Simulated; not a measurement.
# Ga4C: a trial structure relaxed, part 2 of 3

The task: take a trial cell of Ga4C to zero force and stress.

DFT PBE, scalar-relativistic, plane waves, PAW. Earlier steps stand in the parts before.

**4. A loose first relaxation**

The input, input.yaml:

```yaml
crystal:
  lattice:
    - [3.54462938, -3.77071474, 0.0]
    - [3.54462938, 3.77071474, 0.0]
    - [0.0, 0.0, 3.15387054]
  atoms:
    - { symbol: Ga, position: [0.27966765, 0.27966765, 0.0] }
    - { symbol: Ga, position: [0.18154614, 0.81845386, 0.5] }
    - { symbol: Ga, position: [0.81845386, 0.18154614, 0.5] }
    - { symbol: Ga, position: [0.72033235, 0.72033235, 0.0] }
    - { symbol: C, position: [0.0, 0.0, 0.0] }
basis:
  ecutwfc: 420
kpoints:
  mp_grid: { grid: [4, 4, 6] }
hamiltonian:
  xc: pbe
scf:
  occupations: { method: gaussian, width: 0.1 }
  lower_state_search: "off"
output:
  forces: true
  stress: true
  eigenvalues: true
relax:
  adjacent_minimum: "off"
  f_tol: 0.04
  max_steps: 70
  cell: { stress_tol: 0.4 }
```

The run is started by

```console
$ dft run input.yaml --threads 1 --pin off --max-ram 2560MiB --backend cpu --events-out ev --progress --plain --runs-dir out
```

Standard output:

```text
Warning: RAYON_NUM_THREADS=1 ignored (pool sized by the plan → 1); use --threads N
Engine: dft, aarch64-unknown-linux-gnu
Pseudopotentials: kind: paw
Pseudopotential: Ga, paw, valence charge 13, recommended cutoff 420 eV (normal), Ga.paw
Pseudopotential: C, paw, valence charge 4, recommended cutoff 420 eV (normal), C.paw
Functional definition: PBE
  parameter kappa = 0.804
  parameter beta = 0.06672455060314922
  exchange = pbe_x(kappa = kappa, mu = beta*pi^2/3)
  correlation = pbe_c(beta = beta)
Crystal: 5 atoms, lattice volume = 84.308 Å³
Basis set: ecut = 420 eV, 1637 PW (Γ), exchange–correlation on 72×72×48 points (8 copies of the dense FFT grid, shifted against one another)
Bands: 34, of which v1, the nominal top of the filled ones, is band 28 counted from 1 (27 counted from 0)
Symmetry: 8 space group operations
Space group: Cmmm (ITA 65), of the structure as read, at distance tolerance 4.4e-5 Å
k-points: 28 of 96
Non-local potential: Ga, projectors of the file, l = 0: 2, l = 1: 2, l = 2: 3, l = 3: 1
Non-local potential: C, projectors of the file, l = 0: 2, l = 1: 2, l = 2: 1
PAW form: soft (Blöchl's): semilocal exchange-correlation on the pseudo side does not see the compensation charge
PAW one-centre angular grid: Ga, 590 points (default); XC on 64 Gauss nodes
PAW one-centre angular grid: C, 110 points (default); XC on 64 Gauss nodes
Initial density: superposition of atomic densities (neutral atoms: chi_scale 0, normalization atom), corrected by the library's trained network
Initial wavefunctions: pseudopotential atomic-orbital guess
Functional: x = pbe(κ = 0.804, μ = 0.2195149727645171), c = pbe(β = 0.06672455060314922)
SCF iter   1: F=—  HF=-15379.764064 eV  |F-HF|=—  |Δ(HF+E_count)|=         —  Δρ=3.30e-3  dr2=1.05e-2  ethr=1.77e-3  ⟨swp⟩=5.9  Hψ=3510  notcnv=0
preconditioner: auto → Kerker (q_TF=auto, 2.548 Å⁻¹)  [metal: Δε(μ)=0.070 eV  Ē_g=15.359 eV  σ=0.100 eV  W_gap=0.35  n_scr=22 (ndim 8)  ℏωp=30.3 eV  f_vac=0.000  D(μ)=1.77/eV (n_scr^D=8)]
SCF iter   2: F=—  HF=-15379.763303 eV  |F-HF|=—  |Δ(HF+E_count)|=   7.61e-4  Δρ=2.10e-3  dr2=5.33e-3  ethr=1.87e-5  ⟨swp⟩=1.8  Hψ=1243  notcnv=0
SCF iter   3: F=—  HF=-15379.762385 eV  |F-HF|=—  |Δ(HF+E_count)|=   9.18e-4  Δρ=7.56e-4  dr2=5.66e-4  ethr=9.52e-6  ⟨swp⟩=2.3  Hψ=1551  notcnv=0
SCF iter   4: F=—  HF=-15379.762034 eV  |F-HF|=—  |Δ(HF+E_count)|=   3.50e-4  Δρ=4.24e-4  dr2=1.43e-4  ethr=1.01e-6  ⟨swp⟩=2.0  Hψ=1695  notcnv=0
SCF iter   5: F=—  HF=-15379.762025 eV  |F-HF|=—  |Δ(HF+E_count)|=   9.50e-6  Δρ=7.32e-5  dr2=8.39e-6  ethr=2.55e-7  ⟨swp⟩=2.0  Hψ=1108  notcnv=0
SCF iter   6: F=—  HF=-15379.762033 eV  |F-HF|=—  |Δ(HF+E_count)|=   8.78e-6  Δρ=3.02e-5  dr2=8.72e-7  ethr=1.50e-8  ⟨swp⟩=2.7  Hψ=1538  notcnv=0
SCF iter   7: F=—  HF=-15379.762034 eV  |F-HF|=—  |Δ(HF+E_count)|=   2.54e-7  Δρ=1.97e-5  dr2=2.63e-7  ethr=1.56e-9  ⟨swp⟩=2.0  Hψ=1698  notcnv=0
SCF iter   8: F=-15379.762033 eV  HF=-15379.762033 eV  |F-HF|=4.14e-9  |Δ(HF+E_count)|=   2.32e-7  Δρ=5.38e-6  dr2=3.26e-8  ethr=1.79e-10  ⟨swp⟩=7.7  Hψ=4186  notcnv=0
SCF 1 converged in 8 iterations: F = -15379.762033 eV  dr2 = 3.26e-8
relax step   1: F+E_penalty+E_count = -15379.76203349 eV  Δ(F+E_penalty+E_count) = +0.000e0 eV  max|allowed force component| = 2.553e0 eV/Å  Δτ_max = 0.0000 Å  P = +7.494 GPa  Ω = 84.308 Å³  (8 SCF iters, dr2 threshold 1.00e-7 eV, accepted)
Crystal: 5 atoms, lattice volume = 78.200 Å³
Basis set: ecut = 420 eV, 1551 PW (Γ), exchange–correlation on 72×72×48 points (8 copies of the dense FFT grid, shifted against one another)
Initial density: handed on by an earlier stage of this run
Initial wavefunctions: those handed on with the density
iter 1 solved again at ethr=1.24e-4 eV; its pass at ethr=3.10e-3 eV (dr2=6.92e-2 eV) is discarded
SCF iter   1: F=—  HF=-15380.612037 eV  |F-HF|=—  |Δ(HF+E_count)|=         —  Δρ=1.52e-2  dr2=6.92e-2  ethr=1.24e-4  ⟨swp⟩=1.0  Hψ=5659  notcnv=0
preconditioner: auto → Kerker (q_TF=auto, 2.581 Å⁻¹)  [metal: Δε(μ)=0.085 eV  Ē_g=15.442 eV  σ=0.100 eV  W_gap=0.39  n_scr=22 (ndim 8)  ℏωp=31.4 eV  f_vac=0.000  D(μ)=1.48/eV (n_scr^D=8)]
SCF iter   2: F=—  HF=-15380.604868 eV  |F-HF|=—  |Δ(HF+E_count)|=   7.17e-3  Δρ=8.37e-3  dr2=2.14e-2  ethr=1.24e-4  ⟨swp⟩=1.4  Hψ=968  notcnv=0
SCF iter   3: F=—  HF=-15380.603567 eV  |F-HF|=—  |Δ(HF+E_count)|=   1.30e-3  Δρ=1.18e-3  dr2=1.32e-3  ethr=3.82e-5  ⟨swp⟩=2.0  Hψ=1097  notcnv=0
SCF iter   4: F=—  HF=-15380.603626 eV  |F-HF|=—  |Δ(HF+E_count)|=   5.90e-5  Δρ=6.55e-4  dr2=2.37e-4  ethr=2.36e-6  ⟨swp⟩=2.0  Hψ=1737  notcnv=0
SCF iter   5: F=—  HF=-15380.603361 eV  |F-HF|=—  |Δ(HF+E_count)|=   2.65e-4  Δρ=2.62e-4  dr2=4.88e-5  ethr=4.23e-7  ⟨swp⟩=2.0  Hψ=1736  notcnv=0
SCF iter   6: F=—  HF=-15380.603372 eV  |F-HF|=—  |Δ(HF+E_count)|=   1.10e-5  Δρ=6.14e-5  dr2=4.96e-6  ethr=8.72e-8  ⟨swp⟩=2.5  Hψ=1698  notcnv=0
SCF iter   7: F=—  HF=-15380.603371 eV  |F-HF|=—  |Δ(HF+E_count)|=   5.80e-7  Δρ=3.43e-5  dr2=1.38e-6  ethr=8.85e-9  ⟨swp⟩=2.0  Hψ=1731  notcnv=0
SCF iter   8: F=-15380.603371 eV  HF=-15380.603371 eV  |F-HF|=1.46e-7  |Δ(HF+E_count)|=   2.86e-7  Δρ=1.27e-5  dr2=9.38e-8  ethr=8.93e-10  ⟨swp⟩=6.6  Hψ=4786  notcnv=0
SCF 2 converged in 8 iterations: F = -15380.603371 eV  dr2 = 9.38e-8
relax step   2: F+E_penalty+E_count = -15380.60337103 eV  Δ(F+E_penalty+E_count) = -8.413e-1 eV  max|allowed force component| = 8.806e-1 eV/Å  Δτ_max = 0.1718 Å  P = +3.298 GPa  Ω = 78.200 Å³  energy of the carried Pulay correction = +4.829e-3 eV  (8 SCF iters, dr2 threshold 5.00e-7 eV, accepted)
Crystal: 5 atoms, lattice volume = 76.513 Å³
Basis set: ecut = 420 eV, 1499 PW (Γ), exchange–correlation on 72×72×48 points (8 copies of the dense FFT grid, shifted against one another)
iter 1 solved again at ethr=3.53e-5 eV; its pass at ethr=3.10e-3 eV (dr2=1.98e-2 eV) is discarded
SCF iter   1: F=—  HF=-15380.767061 eV  |F-HF|=—  |Δ(HF+E_count)|=         —  Δρ=7.76e-3  dr2=1.99e-2  ethr=3.53e-5  ⟨swp⟩=1.9  Hψ=6678  notcnv=0
preconditioner: auto → Kerker (q_TF=auto, 2.590 Å⁻¹)  [metal: Δε(μ)=0.091 eV  Ē_g=15.486 eV  σ=0.100 eV  W_gap=0.48  n_scr=22 (ndim 8)  ℏωp=31.8 eV  f_vac=0.000  D(μ)=0.95/eV (n_scr^D=4)]
SCF iter   2: F=—  HF=-15380.764751 eV  |F-HF|=—  |Δ(HF+E_count)|=   2.31e-3  Δρ=4.27e-3  dr2=6.43e-3  ethr=3.53e-5  ⟨swp⟩=1.4  Hψ=968  notcnv=0
preconditioner: auto → Resta (q_TF=auto, 2.590 Å⁻¹)  ε∞=5.2  [insulator: Δε(μ)=0.101 eV  Ē_g=15.486 eV  σ=0.100 eV  W_gap=0.52  n_scr=22 (ndim 8)  ℏωp=31.8 eV  f_vac=0.000  D(μ)=0.93/eV (n_scr^D=4)  ε∞_Penn≈5.2]
SCF iter   3: F=—  HF=-15380.764369 eV  |F-HF|=—  |Δ(HF+E_count)|=   3.82e-4  Δρ=5.75e-4  dr2=2.15e-4  ethr=1.15e-5  ⟨swp⟩=2.4  Hψ=1723  notcnv=0
SCF iter   4: F=—  HF=-15380.764356 eV  |F-HF|=—  |Δ(HF+E_count)|=   1.32e-5  Δρ=2.60e-4  dr2=4.72e-5  ethr=3.84e-7  ⟨swp⟩=2.0  Hψ=1736  notcnv=0
SCF iter   5: F=—  HF=-15380.764338 eV  |F-HF|=—  |Δ(HF+E_count)|=   1.80e-5  Δρ=8.24e-5  dr2=5.22e-6  ethr=8.43e-8  ⟨swp⟩=3.1  Hψ=2381  notcnv=0
SCF iter   6: F=—  HF=-15380.764333 eV  |F-HF|=—  |Δ(HF+E_count)|=   4.66e-6  Δρ=2.99e-5  dr2=7.71e-7  ethr=9.32e-9  ⟨swp⟩=3.3  Hψ=2356  notcnv=0
SCF iter   7: F=-15380.764333 eV  HF=-15380.764333 eV  |F-HF|=1.17e-7  |Δ(HF+E_count)|=   1.08e-7  Δρ=1.19e-5  dr2=1.62e-7  ethr=8.93e-10  ⟨swp⟩=7.4  Hψ=5128  notcnv=0
SCF 3 converged in 7 iterations: F = -15380.764333 eV  dr2 = 1.62e-7
relax step   3: F+E_penalty+E_count = -15380.76433293 eV  Δ(F+E_penalty+E_count) = -1.610e-1 eV  max|allowed force component| = 8.590e-2 eV/Å  Δτ_max = 0.1064 Å  P = +2.547 GPa  Ω = 76.513 Å³  energy of the carried Pulay correction = +6.228e-3 eV  (7 SCF iters, dr2 threshold 5.00e-7 eV, accepted)
Crystal: 5 atoms, lattice volume = 78.176 Å³
Basis set: ecut = 420 eV, 1525 PW (Γ), exchange–correlation on 72×72×48 points (8 copies of the dense FFT grid, shifted against one another)
iter 1 solved again at ethr=1.38e-5 eV; its pass at ethr=3.10e-3 eV (dr2=7.71e-3 eV) is discarded
SCF iter   1: F=—  HF=-15380.789148 eV  |F-HF|=—  |Δ(HF+E_count)|=         —  Δρ=2.88e-3  dr2=7.99e-3  ethr=1.38e-5  ⟨swp⟩=2.0  Hψ=5806  notcnv=0
preconditioner: auto → Kerker (q_TF=auto, 2.581 Å⁻¹)  [metal: Δε(μ)=0.015 eV  Ē_g=15.410 eV  σ=0.100 eV  W_gap=0.09  n_scr=22 (ndim 8)  ℏωp=31.4 eV  f_vac=0.000  D(μ)=1.16/eV (n_scr^D=4)]
SCF iter   2: F=—  HF=-15380.787571 eV  |F-HF|=—  |Δ(HF+E_count)|=   1.58e-3  Δρ=1.21e-3  dr2=1.11e-3  ethr=1.38e-5  ⟨swp⟩=2.0  Hψ=1111  notcnv=0
SCF iter   3: F=—  HF=-15380.787374 eV  |F-HF|=—  |Δ(HF+E_count)|=   1.98e-4  Δρ=4.47e-4  dr2=1.66e-4  ethr=1.98e-6  ⟨swp⟩=2.5  Hψ=1542  notcnv=0
SCF iter   4: F=—  HF=-15380.787363 eV  |F-HF|=—  |Δ(HF+E_count)|=   1.08e-5  Δρ=2.12e-4  dr2=2.46e-5  ethr=2.97e-7  ⟨swp⟩=2.0  Hψ=1726  notcnv=0
SCF iter   5: F=—  HF=-15380.787343 eV  |F-HF|=—  |Δ(HF+E_count)|=   1.96e-5  Δρ=5.97e-5  dr2=2.75e-6  ethr=4.40e-8  ⟨swp⟩=2.3  Hψ=1946  notcnv=0
SCF iter   6: F=-15380.787343 eV  HF=-15380.787343 eV  |F-HF|=3.63e-7  |Δ(HF+E_count)|=   2.06e-7  Δρ=1.84e-5  dr2=4.69e-7  ethr=8.93e-10  ⟨swp⟩=8.8  Hψ=5823  notcnv=0
SCF 4 converged in 6 iterations: F = -15380.787343 eV  dr2 = 4.69e-7
relax step   4: F+E_penalty+E_count = -15380.78734286 eV  Δ(F+E_penalty+E_count) = -2.301e-2 eV  max|allowed force component| = 8.273e-2 eV/Å  Δτ_max = 0.0153 Å  P = +0.686 GPa  Ω = 78.176 Å³  energy of the carried Pulay correction = +4.848e-3 eV  (6 SCF iters, dr2 threshold 5.00e-7 eV, accepted)
Crystal: 5 atoms, lattice volume = 79.213 Å³
Basis set: ecut = 420 eV, 1541 PW (Γ), exchange–correlation on 72×72×48 points (8 copies of the dense FFT grid, shifted against one another)
iter 1 solved again at ethr=2.47e-6 eV; its pass at ethr=3.10e-3 eV (dr2=1.39e-3 eV) is discarded
SCF iter   1: F=—  HF=-15380.790240 eV  |F-HF|=—  |Δ(HF+E_count)|=         —  Δρ=1.33e-3  dr2=1.56e-3  ethr=2.47e-6  ⟨swp⟩=3.0  Hψ=5564  notcnv=0
preconditioner: auto → Kerker (q_TF=auto, 2.575 Å⁻¹)  [metal: Δε(μ)=0.069 eV  Ē_g=15.350 eV  σ=0.100 eV  W_gap=0.37  n_scr=22 (ndim 8)  ℏωp=31.2 eV  f_vac=0.000  D(μ)=0.92/eV (n_scr^D=4)]
SCF iter   2: F=—  HF=-15380.789932 eV  |F-HF|=—  |Δ(HF+E_count)|=   3.08e-4  Δρ=6.53e-4  dr2=3.24e-4  ethr=2.47e-6  ⟨swp⟩=2.0  Hψ=1102  notcnv=0
SCF iter   3: F=—  HF=-15380.789886 eV  |F-HF|=—  |Δ(HF+E_count)|=   4.61e-5  Δρ=2.46e-4  dr2=7.05e-5  ethr=5.78e-7  ⟨swp⟩=2.0  Hψ=1701  notcnv=0
SCF iter   4: F=—  HF=-15380.789875 eV  |F-HF|=—  |Δ(HF+E_count)|=   1.06e-5  Δρ=1.27e-4  dr2=1.36e-5  ethr=1.26e-7  ⟨swp⟩=2.1  Hψ=1760  notcnv=0
SCF iter   5: F=—  HF=-15380.789869 eV  |F-HF|=—  |Δ(HF+E_count)|=   5.73e-6  Δρ=4.51e-5  dr2=1.51e-6  ethr=2.42e-8  ⟨swp⟩=2.0  Hψ=1729  notcnv=0
SCF iter   6: F=-15380.789869 eV  HF=-15380.789869 eV  |F-HF|=5.90e-8  |Δ(HF+E_count)|=   2.46e-7  Δρ=1.06e-5  dr2=1.17e-7  ethr=8.93e-10  ⟨swp⟩=7.9  Hψ=5190  notcnv=0
SCF 5 converged in 6 iterations: F = -15380.789869 eV  dr2 = 1.17e-7
relax step   5: F+E_penalty+E_count = -15380.78986916 eV  Δ(F+E_penalty+E_count) = -2.526e-3 eV  max|allowed force component| = 4.088e-2 eV/Å  Δτ_max = 0.0097 Å  P = -0.073 GPa  Ω = 79.213 Å³  energy of the carried Pulay correction = +4.003e-3 eV  (6 SCF iters, dr2 threshold 5.00e-7 eV, accepted)
Crystal: 5 atoms, lattice volume = 79.264 Å³
iter 1 solved again at ethr=8.19e-8 eV; its pass at ethr=3.10e-3 eV (dr2=4.59e-5 eV) is discarded
SCF iter   1: F=—  HF=-15380.790363 eV  |F-HF|=—  |Δ(HF+E_count)|=         —  Δρ=2.80e-4  dr2=4.80e-5  ethr=8.19e-8  ⟨swp⟩=3.0  Hψ=5418  notcnv=0
preconditioner: auto → Kerker (q_TF=auto, 2.575 Å⁻¹)  [metal: Δε(μ)=0.096 eV  Ē_g=15.338 eV  σ=0.100 eV  W_gap=0.50  n_scr=22 (ndim 8)  ℏωp=31.2 eV  f_vac=0.000  D(μ)=0.89/eV (n_scr^D=4)]
SCF iter   2: F=—  HF=-15380.790357 eV  |F-HF|=—  |Δ(HF+E_count)|=   5.71e-6  Δρ=1.62e-4  dr2=1.79e-5  ethr=8.19e-8  ⟨swp⟩=1.1  Hψ=956  notcnv=0
SCF iter   3: F=—  HF=-15380.790353 eV  |F-HF|=—  |Δ(HF+E_count)|=   4.06e-6  Δρ=3.51e-5  dr2=1.33e-6  ethr=3.19e-8  ⟨swp⟩=2.8  Hψ=1768  notcnv=0
SCF iter   4: F=-15380.790352 eV  HF=-15380.790352 eV  |F-HF|=2.95e-7  |Δ(HF+E_count)|=   5.68e-7  Δρ=1.90e-5  dr2=2.98e-7  ethr=8.93e-10  ⟨swp⟩=8.1  Hψ=5598  notcnv=0
SCF 6 converged in 4 iterations: F = -15380.790352 eV  dr2 = 2.98e-7
relax step   6: F+E_penalty+E_count = -15380.79035205 eV  Δ(F+E_penalty+E_count) = -4.829e-4 eV  max|allowed force component| = 3.108e-2 eV/Å  Δτ_max = 0.0020 Å  P = -0.046 GPa  Ω = 79.264 Å³  energy of the carried Pulay correction = +3.962e-3 eV  (4 SCF iters, dr2 threshold 5.00e-7 eV, accepted)
Initial wavefunctions: pseudopotential atomic-orbital guess (no wavefunctions were taken with the density)
iter 1 solved again at ethr=2.86e-8 eV; its pass at ethr=3.10e-3 eV (dr2=1.60e-5 eV) is discarded
SCF iter   1: F=—  HF=-15380.787745 eV  |F-HF|=—  |Δ(HF+E_count)|=         —  Δρ=4.37e-4  dr2=7.71e-6  ethr=2.86e-8  ⟨swp⟩=3.0  Hψ=5833  notcnv=0
preconditioner: auto → Kerker (q_TF=auto, 2.575 Å⁻¹)  [metal: Δε(μ)=0.095 eV  Ē_g=15.337 eV  σ=0.100 eV  W_gap=0.49  n_scr=22 (ndim 8)  ℏωp=31.2 eV  f_vac=0.000  D(μ)=0.90/eV (n_scr^D=4)]
SCF iter   2: F=—  HF=-15380.788240 eV  |F-HF|=—  |Δ(HF+E_count)|=   4.94e-4  Δρ=2.39e-4  dr2=4.87e-6  ethr=1.38e-8  ⟨swp⟩=2.0  Hψ=1512  notcnv=0
SCF iter   3: F=—  HF=-15380.788406 eV  |F-HF|=—  |Δ(HF+E_count)|=   1.67e-4  Δρ=4.28e-5  dr2=1.43e-7  ethr=8.70e-9  ⟨swp⟩=2.0  Hψ=1714  notcnv=0
SCF iter   4: F=—  HF=-15380.788411 eV  |F-HF|=—  |Δ(HF+E_count)|=   4.75e-6  Δρ=1.22e-5  dr2=3.69e-8  ethr=2.56e-10  ⟨swp⟩=2.0  Hψ=1737  notcnv=0
SCF iter   5: F=—  HF=-15380.788412 eV  |F-HF|=—  |Δ(HF+E_count)|=   4.46e-7  Δρ=2.14e-6  dr2=3.39e-9  ethr=6.60e-11  ⟨swp⟩=2.0  Hψ=1734  notcnv=0
SCF iter   6: F=-15380.788412 eV  HF=-15380.788412 eV  |F-HF|=1.93e-10  |Δ(HF+E_count)|=   4.29e-9  Δρ=6.59e-7  dr2=5.34e-10  ethr=5.71e-12  ⟨swp⟩=4.0  Hψ=3286  notcnv=0
SCF 7 converged in 6 iterations: F = -15380.788412 eV  dr2 = 5.34e-10
relax step   7: F+E_penalty+E_count = -15380.78841153 eV  Δ(F+E_penalty+E_count) = +1.941e-3 eV  max|allowed force component| = 3.054e-2 eV/Å  Δτ_max = 0.0000 Å  P = -0.072 GPa  Ω = 79.264 Å³  stress off target by 2.78e-1 GPa  SCF on the basis re-selected at this cell (its energy is not comparable with the rows above)  (6 SCF iters)
basis re-selected at this cell: Δ(F+E_penalty+E_count) = +1.941e-3 eV, ΔP = -0.026 GPa vs the last step (what re-selecting the basis moved, of the pressure what is left beyond the Pulay correction that the steps carried, after the strain that the cell walked since its last selection, with what the two solves' SCF thresholds leave and, on support functions, any second-order correction that the steps lacked; it is no measure of the basis error at this ecutwfc). This SCF's stress stands 2.78e-1 GPa from its target on what of the cell is left free (relax.cell.stress_tol is 4.00e-1 GPa) and its largest allowed force component is 3.05e-2 eV/Å (relax.f_tol is 4.00e-2 eV/Å): within both
SCF converged after 6 iterations
Free energy (F): -15380.788412 eV
Harris-Foulkes:  -15380.788412 eV  (|F-HF|=1.93e-10)
Internal energy: -15380.783928 eV  (E = F + TS)
E sigma→0 (E₀):  -15380.786170 eV
Entropy (-TS):   -0.004483 eV (-0.897 meV/atom)
Fermi energy:    10.191071 eV
--- Per-component energies (eV) ---
  E_band       = -103.641515
  E_kinetic    = 545.539694
  E_local      = -7180.619347  (includes V_loc(G=0)·N_el)
  E_nonlocal   = 1721.729471
  E_hartree    = 3370.534524
  E_xc         = -324.061599
  E_vxc        = -290.586302  (∫ρ·V_xc dr)
  E_paw        = -8047.959435  (= ΣΔE_a)
  E_vpaw       = -1640.773820  (= ΣTr[D̂ρ^β])
  E_aug_tail   = -0.000436  (compensation charges beyond the density's cutoff)
  E_ewald      = -5465.946801
  E_smearing   = -0.004483  (= −TS)
  E_closure    = -0.000000  (closes the sum)
  Σ components = -15380.788412   (vs F -15380.788412, Δ=0.00e0)
--- Forces (eV/Å), atoms counted from 1 ---
  atom   1  Ga     0.02852854    -0.00000000     0.00000000
  atom   2  Ga    -0.00000000     0.03053976     0.00000000
  atom   3  Ga     0.00000000    -0.03053976    -0.00000000
  atom   4  Ga    -0.02852854     0.00000000    -0.00000000
  atom   5  C      0.00000000     0.00000000     0.00000000
  max |Σ_I F_I| component: 1.58e-30 eV/Å
--- Stress (GPa, compression-positive) ---
        0.236800       0.000000      -0.000000
        0.000000      -0.174878       0.000000
       -0.000000       0.000000      -0.277862
  P = ⅓ Tr σ = -0.0720 GPa (-0.720 kbar)
--- Band table (eV; the first three rows and the last of 28) ---
  k-point 0: bands = ["-5.0416", "-4.7924", "-4.7729", "-4.7576", "-4.7339", "-4.7245", "-4.6881", "-4.6691", "-4.6594", "-4.6251", "-4.5968", "-4.5873", "-4.5727", "-4.5610", "-4.5056", "-4.4601", "-4.4509", "-4.4498", "-4.4491", "-4.4468", "-2.9773", "2.3730", "3.6249", "3.7150", "6.4837", "8.6604", "8.9353", "9.3896", "10.2519", "11.4316", "15.6225", "15.7031", "16.1105", "16.7657"]
  k-point 1: bands = ["-5.0248", "-4.7592", "-4.7419", "-4.7340", "-4.7329", "-4.7075", "-4.6780", "-4.6778", "-4.6634", "-4.6049", "-4.5978", "-4.5877", "-4.5682", "-4.5600", "-4.5133", "-4.5115", "-4.4948", "-4.4687", "-4.4656", "-4.4495", "-2.6088", "2.7624", "3.9828", "4.0237", "6.7621", "6.9529", "9.0193", "9.6858", "10.7126", "12.1625", "13.0983", "14.0207", "14.4623", "17.0709"]
  k-point 2: bands = ["-5.0153", "-4.7316", "-4.7086", "-4.7039", "-4.6955", "-4.6797", "-4.6646", "-4.6645", "-4.6576", "-4.6198", "-4.5918", "-4.5771", "-4.5737", "-4.5600", "-4.5568", "-4.5550", "-4.5350", "-4.4930", "-4.4837", "-4.4544", "-1.5797", "3.2372", "4.6099", "4.8472", "5.0641", "8.3247", "9.2048", "9.3637", "9.8821", "11.8439", "12.0243", "12.2436", "13.5038", "13.8633"]
  k-point 27: bands = ["-5.0955", "-4.7972", "-4.7772", "-4.7675", "-4.7654", "-4.7629", "-4.7566", "-4.7533", "-4.5980", "-4.5956", "-4.5824", "-4.5538", "-4.5126", "-4.5008", "-4.4801", "-4.4404", "-4.4399", "-4.4366", "-4.4355", "-4.4349", "-0.1268", "3.0715", "4.3715", "5.0793", "5.5584", "6.1689", "6.5425", "6.7320", "11.2315", "12.2527", "14.1364", "14.1902", "16.0816", "16.6263"]
--- Relaxed structure (6 steps of the walk, 6 accepted, 1 SCFs on fresh bases) ---
  F+E_penalty+E_count = -15380.78841153 eV   max|allowed force component| = 3.054e-2 eV/Å   (the final SCF, on the basis selected at the relaxed cell)
  cell:  # Å, volume = 79.2643 Å³
    - [3.641728791672339, -3.4288746727451915, 0.0]
    - [3.641728791672339, 3.4288746727451915, 0.0]
    - [0.0, 0.0, 3.1738641078625434]
  atoms:
    - { symbol: Ga, position: [0.2945036476874882, 0.2945036476874882, 0.0] }
    - { symbol: Ga, position: [0.21871365947890375, 0.7812863405210962, 0.5000000000000001] }
    - { symbol: Ga, position: [0.7812863405210962, 0.21871365947890375, 0.5000000000000001] }
    - { symbol: Ga, position: [0.7054963523125117, 0.7054963523125117, 0.0] }
    - { symbol: C, position: [8.168021019847906e-19, 7.247917752647796e-19, 0.0] }
```

Run time: 73 s. Hardware: 1 thread of Arm Neoverse N1, shared host; peak memory 0.37 GiB.

The steps of the relaxation:

| step | energy from step 1 (eV/cell) | largest force component (eV/Å) | pressure (GPa) | volume (Å³) |
| --- | --- | --- | --- | --- |
| 1 | 0.0000 | 2.5528 | 7.49 | 84.31 |
| 2 | -0.8413 | 0.8806 | 3.30 | 78.20 |
| 3 | -1.0023 | 0.0859 | 2.55 | 76.51 |
| 4 | -1.0253 | 0.0827 | 0.69 | 78.18 |
| 5 | -1.0278 | 0.0409 | -0.07 | 79.21 |
| 6 | -1.0283 | 0.0311 | -0.05 | 79.26 |
| 7 | -1.0264 | 0.0305 | -0.07 | 79.26 |

Step 1 is the start. Step 7 repeats the geometry before it on a plane-wave basis chosen anew for that cell, so its energy need not be comparable with the rows above.

Lengths and angles in the start's conventional setting:

|  | before | after | change |
| --- | --- | --- | --- |
| a (Å) | 7.089 | 7.283 | +2.7 % |
| b (Å) | 7.541 | 6.858 | -9.1 % |
| c (Å) | 3.154 | 3.174 | +0.6 % |
| volume (Å³/atom) | 16.86 | 15.85 | -6.0 % |
| shortest distance (Å) | 1.983 | 2.145 | +8.2 % |
| space group (0.01 Å) | Cmmm | Cmmm | same |

The run keeps the 8 symmetry operations of the start, so it could not have lowered the symmetry.

(Continued in part 3 of 3.)
